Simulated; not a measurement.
# K: a listed cell, distorted in several ways

A set of self-consistent runs on K under random distortions, further strains and shifts, distortions that keep the symmetry, to map its energy surface near the listed cell.

Method: DFT PBEsol, scalar-relativistic, plane waves, PAW.

1 further run of the same task is left out (it didn't finish).

**1. The structure to begin with**

Symmetry: Cmcm, No. 63, orthorhombic system. The conventional cell has a = 4.876 Å, b = 8.095 Å, c = 7.812 Å, α = 90.00°, β = 90.00°, γ = 90.00°.

Coordinates:

```xyz
2
Lattice="2.4380 -4.0476 0.0000 2.4380 4.0476 0.0000 0.0000 0.0000 7.8118" Properties=species:S:1:pos:R:3 pbc="T T T"
K     2.4380   -2.5954    1.9529
K     2.4380    2.5954    5.8588
```

The structure comes from the Materials Project (structure only).

**2. A distortion that keeps the symmetry**

Against the listed cell: strain xx, yy, zz, yz, xz, xy = -2.3, -3.4, -1.5, +0.0, +0.0, +0.0 %; atoms moved by 0.15 Å root mean square, at most 0.15 Å.

Contents of input.yaml:

```yaml
crystal:
  lattice:
    - [2.3815966605, -3.909344077, 0.0]
    - [2.3815966605, 3.909344077, 0.0]
    - [0.0, 0.0, 7.6931367982]
  atoms:
    - { symbol: K, position: [0.8391424711, 0.1608575289, 0.25] }
    - { symbol: K, position: [0.1608575289, 0.8391424711, 0.75] }
basis:
  ecutwfc: 420
kpoints:
  mp_grid: { grid: [10, 10, 6] }
hamiltonian:
  xc: pbesol
scf:
  occupations: { method: gaussian, width: 0.1 }
output:
  forces: true
  stress: true
  eigenvalues: true
```

Launch:

```bash
$ dft run input.yaml --threads 1 --pin off --max-ram 1331MiB --backend cpu --events-out ev --progress --plain --runs-dir out
```

Standard output, shortened:

```text
Warning: RAYON_NUM_THREADS=1 ignored (pool sized by the plan → 1); use --threads N
[...]
Pseudopotentials: kind: paw
Pseudopotential: K, paw, valence charge 9, recommended cutoff 420 eV (normal), K.paw
Functional definition: PBEsol
[...]
Crystal: 2 atoms, lattice volume = 143.254 Å³
Basis set: ecut = 420 eV, 2779 PW (Γ), exchange–correlation on 64×64×108 points (8 copies of the dense FFT grid, shifted against one another)
Bands: 13, of which v1, the nominal top of the filled ones, is band 9 counted from 1 (8 counted from 0)
Symmetry: 8 space group operations
Space group: Cmcm (ITA 63), of the structure as read, at distance tolerance 5.2e-5 Å
k-points: 124 of 600
[...]
SCF iter   1: F=—  HF=-3032.058340 eV  |F-HF|=—  |Δ(HF+E_count)|=         —  Δρ=1.21e-3  dr2=1.09e-3  ethr=1.77e-3  ⟨swp⟩=6.3  Hψ=10625  notcnv=0
[...]
SCF iter   6: F=-3032.057251 eV  HF=-3032.057251 eV  |F-HF|=2.29e-10  |Δ(HF+E_count)|=   4.47e-8  Δρ=1.65e-6  dr2=4.48e-9  ethr=5.25e-10  ⟨swp⟩=3.2  Hψ=7562  notcnv=0
[...]
SCF converged after 6 iterations
Free energy (F): -3032.057251 eV
[...]
E sigma→0 (E₀):  -3032.053507 eV
Entropy (-TS):   -0.007487 eV (-3.743 meV/atom)
Fermi energy:    1.810468 eV
[...]
--- Forces (eV/Å), atoms counted from 1 ---
  atom   1  K      0.00000000     0.01915973     0.00000000
  atom   2  K      0.00000000    -0.01915973     0.00000000
[...]
--- Stress (GPa, compression-positive) ---
       -0.107765       0.000000       0.000000
        0.000000       0.135847       0.000000
        0.000000       0.000000      -0.087340
  P = ⅓ Tr σ = -0.0198 GPa (-0.198 kbar)
--- Band table (eV; the first three rows and the last of 124) ---
  k-point 0: bands = ["-30.1535", "-30.1494", "-13.7371", "-13.6748", "-13.6733", "-13.6654", "-13.6650", "-13.6642", "-0.3766", "2.0926", "2.3280", "5.7682", "5.9171"]
[...]
```

Wall time 20 s (1 thread of an x86-64 CPU, shared host); peak memory 0.5 GiB.

**3. A random distortion, cell strained**

The change: strain xx, yy, zz, yz, xz, xy = -3.9, -4.7, -2.4, +1.6, +2.0, +0.2 %; atoms moved by 0.15 Å root mean square, at most 0.15 Å.

Contents of input.yaml:

```yaml
crystal:
  lattice:
    - [2.3323459896, -3.8505911686, -0.0144239521]
    - [2.3513697587, 3.8620495917, 0.1119424461]
    - [0.1562359602, 0.1219421669, 7.6229087341]
  atoms:
    - { symbol: K, position: [0.8369072489, 0.212982775, 0.2567743687] }
    - { symbol: K, position: [0.1630927511, 0.787017225, 0.7432256313] }
basis:
  ecutwfc: 420
kpoints:
  mp_grid: { grid: [10, 10, 6] }
hamiltonian:
  xc: pbesol
scf:
  occupations: { method: gaussian, width: 0.1 }
output:
  forces: true
  stress: true
  eigenvalues: true
```

Launch:

```bash
$ dft run input.yaml --threads 1 --pin off --max-ram 1331MiB --backend cpu --events-out ev --progress --plain --runs-dir out
```

Standard output, shortened:

```text
Warning: RAYON_NUM_THREADS=1 ignored (pool sized by the plan → 1); use --threads N
[...]
Pseudopotentials: kind: paw
Pseudopotential: K, paw, valence charge 9, recommended cutoff 420 eV (normal), K.paw
Functional definition: PBEsol
[...]
Crystal: 2 atoms, lattice volume = 137.589 Å³
Basis set: ecut = 420 eV, 2713 PW (Γ), exchange–correlation on 64×64×108 points (8 copies of the dense FFT grid, shifted against one another)
Bands: 13, of which v1, the nominal top of the filled ones, is band 9 counted from 1 (8 counted from 0)
Symmetry: 2 space group operations
Space group: P-1 (ITA 2), of the structure as read, at distance tolerance 5.2e-5 Å
k-points: 304 of 600
[...]
SCF iter   1: F=—  HF=-3032.052138 eV  |F-HF|=—  |Δ(HF+E_count)|=         —  Δρ=1.24e-3  dr2=1.10e-3  ethr=1.77e-3  ⟨swp⟩=6.2  Hψ=25805  notcnv=0
[...]
SCF iter   6: F=-3032.050961 eV  HF=-3032.050961 eV  |F-HF|=3.34e-9  |Δ(HF+E_count)|=   2.55e-8  Δρ=3.21e-6  dr2=1.94e-8  ethr=5.56e-10  ⟨swp⟩=5.5  Hψ=19298  notcnv=0
[...]
SCF converged after 6 iterations
Free energy (F): -3032.050961 eV
[...]
E sigma→0 (E₀):  -3032.047266 eV
Entropy (-TS):   -0.007391 eV (-3.695 meV/atom)
Fermi energy:    1.979364 eV
[...]
--- Forces (eV/Å), atoms counted from 1 ---
  atom   1  K     -0.02060790    -0.00565521    -0.04305452
  atom   2  K      0.02060790     0.00565521     0.04305452
[...]
--- Stress (GPa, compression-positive) ---
        0.170057       0.038891      -0.073511
        0.038891       0.196313      -0.033903
       -0.073511      -0.033903       0.061530
  P = ⅓ Tr σ = 0.1426 GPa (1.426 kbar)
--- Band table (eV; the first three rows and the last of 304) ---
  k-point 0: bands = ["-29.9631", "-29.9579", "-13.5565", "-13.4857", "-13.4749", "-13.4710", "-13.4705", "-13.4700", "-0.2654", "2.2493", "2.4995", "5.9085", "6.0552"]
[...]
```

It took 48 s on 1 thread of an x86-64 CPU, shared host; peak memory 0.72 GiB.

**4. A distortion that keeps the symmetry**

Against the listed cell: strain xx, yy, zz, yz, xz, xy = +6.2, -1.1, +3.5, +0.0, +0.0, +0.0 %; atoms moved by 0.03 Å root mean square, at most 0.03 Å.

Contents of input.yaml:

```yaml
crystal:
  lattice:
    - [2.5892135342, -4.0017510236, 0.0]
    - [2.5892135342, 4.0017510236, 0.0]
    - [0.0, 0.0, 8.0875544798]
  atoms:
    - { symbol: K, position: [0.8243189102, 0.1756810898, 0.25] }
    - { symbol: K, position: [0.1756810898, 0.8243189102, 0.75] }
basis:
  ecutwfc: 420
kpoints:
  mp_grid: { grid: [10, 10, 6] }
hamiltonian:
  xc: pbesol
scf:
  occupations: { method: gaussian, width: 0.1 }
output:
  forces: true
  stress: true
  eigenvalues: true
  populations: true
```

Launch:

```bash
$ dft run input.yaml --threads 1 --pin off --max-ram 1331MiB --backend cpu --events-out ev --progress --plain --runs-dir out
```

Standard output, shortened:

```text
Warning: RAYON_NUM_THREADS=1 ignored (pool sized by the plan → 1); use --threads N
[...]
Pseudopotentials: kind: paw
Pseudopotential: K, paw, valence charge 9, recommended cutoff 420 eV (normal), K.paw
Functional definition: PBEsol
[...]
Crystal: 2 atoms, lattice volume = 167.597 Å³
Basis set: ecut = 420 eV, 3251 PW (Γ), exchange–correlation on 64×64×120 points (8 copies of the dense FFT grid, shifted against one another)
Bands: 13, of which v1, the nominal top of the filled ones, is band 9 counted from 1 (8 counted from 0)
Symmetry: 8 space group operations
Space group: Cmcm (ITA 63), of the structure as read, at distance tolerance 5.5e-5 Å
k-points: 124 of 600
[...]
SCF iter   1: F=—  HF=-3032.015361 eV  |F-HF|=—  |Δ(HF+E_count)|=         —  Δρ=1.08e-3  dr2=1.22e-3  ethr=1.77e-3  ⟨swp⟩=6.3  Hψ=10936  notcnv=0
[...]
SCF iter   6: F=-3032.014887 eV  HF=-3032.014887 eV  |F-HF|=2.26e-9  |Δ(HF+E_count)|=   4.78e-8  Δρ=2.28e-6  dr2=1.38e-8  ethr=5.56e-10  ⟨swp⟩=6.3  Hψ=8672  notcnv=0
[...]
SCF converged after 6 iterations
Free energy (F): -3032.014887 eV
[...]
E sigma→0 (E₀):  -3032.010969 eV
Entropy (-TS):   -0.007835 eV (-3.918 meV/atom)
Fermi energy:    1.225927 eV
[...]
--- Forces (eV/Å), atoms counted from 1 ---
  atom   1  K      0.00000000     0.01347487     0.00000000
  atom   2  K      0.00000000    -0.01347487     0.00000000
[...]
--- Stress (GPa, compression-positive) ---
       -0.536027       0.000000       0.000000
        0.000000      -0.293338       0.000000
        0.000000       0.000000      -0.489022
  P = ⅓ Tr σ = -0.4395 GPa (-4.395 kbar)
--- Band table (eV; the first three rows and the last of 124) ---
  k-point 0: bands = ["-30.8599", "-30.8581", "-14.4185", "-14.3858", "-14.3839", "-14.3794", "-14.3792", "-14.3791", "-0.7528", "1.5003", "1.6981", "4.7944", "5.2125"]
[...]
--- Löwdin populations: 2 sites ---
  site symbol       q [e]
     0      K      8.9645
     1      K      8.9645
  spilling = 0.003940 (of n_electrons = 18.000000)
```

Run time: 29 s. Hardware: 1 thread of an x86-64 CPU, shared host; peak memory 0.53 GiB.

Site by site:

| atom | Löwdin electrons |
| --- | --- |
| K1 | 8.96 |
| K2 | 8.96 |

**5. A change within the space group**

Against the listed cell: strain xx, yy, zz, yz, xz, xy = +7.3, -1.4, +7.8, +0.0, +0.0, +0.0 %; atoms moved by 0.06 Å root mean square, at most 0.06 Å.

Contents of input.yaml:

```yaml
crystal:
  lattice:
    - [2.6170306846, -3.9901748577, 0.0]
    - [2.6170306846, 3.9901748577, 0.0]
    - [0.0, 0.0, 8.4223681425]
  atoms:
    - { symbol: K, position: [0.8132012396, 0.1867987604, 0.25] }
    - { symbol: K, position: [0.1867987604, 0.8132012396, 0.75] }
basis:
  ecutwfc: 420
kpoints:
  mp_grid: { grid: [10, 10, 6] }
hamiltonian:
  xc: pbesol
scf:
  occupations: { method: gaussian, width: 0.1 }
output:
  forces: true
  stress: true
  eigenvalues: true
```

Launch:

```bash
$ dft run input.yaml --threads 1 --pin off --max-ram 1331MiB --backend cpu --events-out ev --progress --plain --runs-dir out
```

Standard output, shortened:

```text
Warning: RAYON_NUM_THREADS=1 ignored (pool sized by the plan → 1); use --threads N
[...]
Pseudopotentials: kind: paw
Pseudopotential: K, paw, valence charge 9, recommended cutoff 420 eV (normal), K.paw
Functional definition: PBEsol
[...]
Crystal: 2 atoms, lattice volume = 175.900 Å³
Basis set: ecut = 420 eV, 3421 PW (Γ), exchange–correlation on 64×64×120 points (8 copies of the dense FFT grid, shifted against one another)
Bands: 13, of which v1, the nominal top of the filled ones, is band 9 counted from 1 (8 counted from 0)
Symmetry: 8 space group operations
Space group: Cmcm (ITA 63), of the structure as read, at distance tolerance 5.6e-5 Å
k-points: 124 of 600
[...]
SCF iter   1: F=—  HF=-3031.986480 eV  |F-HF|=—  |Δ(HF+E_count)|=         —  Δρ=1.05e-3  dr2=1.37e-3  ethr=1.77e-3  ⟨swp⟩=6.3  Hψ=10810  notcnv=0
[...]
SCF iter   6: F=-3031.986257 eV  HF=-3031.986257 eV  |F-HF|=2.09e-9  |Δ(HF+E_count)|=   7.09e-8  Δρ=2.85e-6  dr2=2.09e-8  ethr=5.56e-10  ⟨swp⟩=6.1  Hψ=7686  notcnv=0
[...]
SCF converged after 6 iterations
Free energy (F): -3031.986257 eV
[...]
E sigma→0 (E₀):  -3031.982336 eV
Entropy (-TS):   -0.007841 eV (-3.921 meV/atom)
Fermi energy:    1.064030 eV
[...]
--- Forces (eV/Å), atoms counted from 1 ---
  atom   1  K     -0.00000000     0.00699400    -0.00000000
  atom   2  K      0.00000000    -0.00699400     0.00000000
[...]
--- Stress (GPa, compression-positive) ---
       -0.554642      -0.000000       0.000000
       -0.000000      -0.342697      -0.000000
        0.000000      -0.000000      -0.659927
  P = ⅓ Tr σ = -0.5191 GPa (-5.191 kbar)
--- Band table (eV; the first three rows and the last of 124) ---
  k-point 0: bands = ["-31.0657", "-31.0645", "-14.6149", "-14.5911", "-14.5883", "-14.5862", "-14.5860", "-14.5859", "-0.8526", "1.2173", "1.4369", "4.5858", "4.8654"]
[...]
```

Wall time 25 s (1 thread of an x86-64 CPU, shared host); peak memory 0.54 GiB.

**6. A distortion of lower symmetry**

The change: strain xx, yy, zz, yz, xz, xy = -0.9, +0.7, +6.5, -6.0, +0.2, -1.6 %; atoms moved by 0.03 Å root mean square, at most 0.03 Å.

Contents of input.yaml:

```yaml
crystal:
  lattice:
    - [2.4811048555, -4.115608431, 0.247586274]
    - [2.3502051335, 4.0367647286, -0.23812698]
    - [0.0151548881, -0.4687078806, 8.3158152176]
  atoms:
    - { symbol: K, position: [0.8253459933, 0.1844215094, 0.2476694152] }
    - { symbol: K, position: [0.1746540067, 0.8155784906, 0.7523305848] }
basis:
  ecutwfc: 420
kpoints:
  mp_grid: { grid: [10, 10, 6] }
hamiltonian:
  xc: pbesol
scf:
  occupations: { method: gaussian, width: 0.1 }
output:
  forces: true
  stress: true
  eigenvalues: true
  write_density: true
  write_potential: true
  elf: true
  volumetric_format: npy
```

Launch:

```bash
$ dft run input.yaml --threads 1 --pin off --max-ram 1331MiB --backend cpu --events-out ev --progress --plain --runs-dir out
```

Standard output, shortened:

```text
Warning: RAYON_NUM_THREADS=1 ignored (pool sized by the plan → 1); use --threads N
[...]
Pseudopotentials: kind: paw
Pseudopotential: K, paw, valence charge 9, recommended cutoff 420 eV (normal), K.paw
Functional definition: PBEsol
[...]
Crystal: 2 atoms, lattice volume = 163.173 Å³
Basis set: ecut = 420 eV, 3159 PW (Γ), exchange–correlation on 72×64×120 points (8 copies of the dense FFT grid, shifted against one another)
Bands: 13, of which v1, the nominal top of the filled ones, is band 9 counted from 1 (8 counted from 0)
Symmetry: 2 space group operations
Space group: P-1 (ITA 2), of the structure as read, at distance tolerance 5.5e-5 Å
k-points: 304 of 600
[...]
SCF iter   1: F=—  HF=-3032.020814 eV  |F-HF|=—  |Δ(HF+E_count)|=         —  Δρ=1.10e-3  dr2=1.45e-3  ethr=1.77e-3  ⟨swp⟩=6.3  Hψ=26518  notcnv=0
[...]
SCF iter   6: F=-3032.020178 eV  HF=-3032.020178 eV  |F-HF|=5.67e-9  |Δ(HF+E_count)|=   3.35e-8  Δρ=2.96e-6  dr2=3.53e-8  ethr=5.56e-10  ⟨swp⟩=9.7  Hψ=28394  notcnv=0
[...]
SCF converged after 6 iterations
Free energy (F): -3032.020178 eV
[...]
E sigma→0 (E₀):  -3032.015598 eV
Entropy (-TS):   -0.009159 eV (-4.579 meV/atom)
Fermi energy:    1.314281 eV
[...]
--- Forces (eV/Å), atoms counted from 1 ---
  atom   1  K     -0.00682652     0.00448606     0.00731070
  atom   2  K      0.00682652    -0.00448606    -0.00731070
[...]
--- Stress (GPa, compression-positive) ---
       -0.297930       0.054029      -0.002504
        0.054029      -0.272652       0.055641
       -0.002504       0.055641      -0.566011
  P = ⅓ Tr σ = -0.3789 GPa (-3.789 kbar)
--- Band table (eV; the first three rows and the last of 304) ---
  k-point 0: bands = ["-30.7484", "-30.7466", "-14.3079", "-14.2717", "-14.2689", "-14.2669", "-14.2665", "-14.2660", "-0.6943", "1.4513", "1.6778", "5.1024", "5.2463"]
[...]
```

It took 65 s on 1 thread of an x86-64 CPU, shared host; peak memory 0.79 GiB.

Density in a lattice plane of the grid's cell (edges 4.81 and 8.33 Å, at 0.184 of the third edge), which holds K.

Ten even steps from '0' (0.01 e/Å³) to '9' (4.17 e/Å³):
```
00000000000000
00000000000000
00000000000000
00000000000000
00000000000000
00000000000000
00000000000000
00000000000000
00000000000000
00000000000000
00000000000000
00000000000000
00000000001210
10000000014774
20000000016997
10000000014785
00000000000221
00000000000000
00000000000000
00000000000000
```
Columns run along the first of these edges and rows up along the second, over one cell in 14 and 20 even steps from the bottom left corner. Atoms in the plane (fractional): K at (0.83, 0.25).

ELF in the same plane.

Ten even steps from '0' (0.03) to '9' (0.87):
```
44321123455544
43100001245665
31000000135565
31000000014555
31000000013554
31000000014555
43100000124555
54311001245555
55443333444455
34555444321112
01345531000000
00134420001221
30014300058997
82003200389999
94002200399779
93002300289999
61003410037998
00014531001232
00135553100000
13444444432111
```
Columns run along the first of these edges and rows up along the second, over one cell in 14 and 20 even steps from the bottom left corner. Atoms in the plane (fractional): K at (0.83, 0.25).

Both are smooth fields of the valence electrons: close to the nuclei they are not physical.

**7. A distortion that keeps the symmetry**

The change: strain xx, yy, zz, yz, xz, xy = -5.6, +3.2, -6.0, +0.0, +0.0, +0.0 %; atoms moved by 0.15 Å root mean square, at most 0.15 Å.

Contents of input.yaml:

```yaml
crystal:
  lattice:
    - [2.3004368938, -4.1759197013, 0.0]
    - [2.3004368938, 4.1759197013, 0.0]
    - [0.0, 0.0, 7.3416840058]
  atoms:
    - { symbol: K, position: [0.8391424711, 0.1608575289, 0.25] }
    - { symbol: K, position: [0.1608575289, 0.8391424711, 0.75] }
basis:
  ecutwfc: 420
kpoints:
  mp_grid: { grid: [10, 10, 6] }
hamiltonian:
  xc: pbesol
scf:
  occupations: { method: gaussian, width: 0.1 }
output:
  forces: true
  stress: true
  eigenvalues: true
```

Launch:

```bash
$ dft run input.yaml --threads 1 --pin off --max-ram 1331MiB --backend cpu --events-out ev --progress --plain --runs-dir out
```

Standard output, shortened:

```text
Warning: RAYON_NUM_THREADS=1 ignored (pool sized by the plan → 1); use --threads N
[...]
Pseudopotentials: kind: paw
Pseudopotential: K, paw, valence charge 9, recommended cutoff 420 eV (normal), K.paw
Functional definition: PBEsol
[...]
Crystal: 2 atoms, lattice volume = 141.055 Å³
Basis set: ecut = 420 eV, 2739 PW (Γ), exchange–correlation on 64×64×100 points (8 copies of the dense FFT grid, shifted against one another)
Bands: 13, of which v1, the nominal top of the filled ones, is band 9 counted from 1 (8 counted from 0)
Symmetry: 8 space group operations
Space group: Cmcm (ITA 63), of the structure as read, at distance tolerance 5.2e-5 Å
k-points: 124 of 600
[...]
SCF iter   1: F=—  HF=-3032.059800 eV  |F-HF|=—  |Δ(HF+E_count)|=         —  Δρ=1.23e-3  dr2=1.10e-3  ethr=1.77e-3  ⟨swp⟩=6.3  Hψ=10587  notcnv=0
[...]
SCF iter   6: F=-3032.058571 eV  HF=-3032.058571 eV  |F-HF|=1.72e-10  |Δ(HF+E_count)|=   4.44e-8  Δρ=1.28e-6  dr2=3.33e-9  ethr=4.38e-10  ⟨swp⟩=2.9  Hψ=7296  notcnv=0
[...]
SCF converged after 6 iterations
Free energy (F): -3032.058571 eV
[...]
E sigma→0 (E₀):  -3032.055386 eV
Entropy (-TS):   -0.006371 eV (-3.186 meV/atom)
Fermi energy:    1.873531 eV
[...]
--- Forces (eV/Å), atoms counted from 1 ---
  atom   1  K     -0.00000000    -0.00511090    -0.00000000
  atom   2  K      0.00000000     0.00511090     0.00000000
[...]
--- Stress (GPa, compression-positive) ---
        0.045808      -0.000000      -0.000000
       -0.000000      -0.101950      -0.000000
       -0.000000      -0.000000       0.167256
  P = ⅓ Tr σ = 0.0370 GPa (0.370 kbar)
--- Band table (eV; the first three rows and the last of 124) ---
  k-point 0: bands = ["-30.0793", "-30.0736", "-13.6759", "-13.6063", "-13.6016", "-13.5904", "-13.5895", "-13.5883", "-0.3349", "2.3396", "2.6069", "5.7033", "6.1146"]
[...]
```

Wall time 20 s (1 thread of an x86-64 CPU, shared host); peak memory 0.5 GiB.

**8. All points side by side**

| step | case | energy (meV/atom) | pressure (GPa) | largest force (eV/Å) | gap on the mesh (eV) |
| --- | --- | --- | --- | --- | --- |
| 2 | a distortion that keeps the symmetry | +0.0 | 0.0 | 0.02 | 0.00 |
| 3 | a random distortion, cell strained | +3.1 | 0.1 | 0.05 | 0.00 |
| 4 | a distortion that keeps the symmetry | +21.3 | -0.4 | 0.01 | 0.00 |
| 5 | a change within the space group | +35.6 | -0.5 | 0.01 | 0.00 |
| 6 | a distortion of lower symmetry | +19.0 | -0.4 | 0.01 | 0.00 |
| 7 | a distortion that keeps the symmetry | -0.9 | 0.0 | 0.01 | 0.00 |

Energies are counted from step 2, with the smearing taken to zero. A gap of 0.00 means none on the mesh at this level.

What this shows: The pressure is 0.1 GPa in the smallest cell and -0.5 GPa in the largest; between them shape and moved atoms count too. The distorted cells of the listed formula and level show no gap on the mesh.
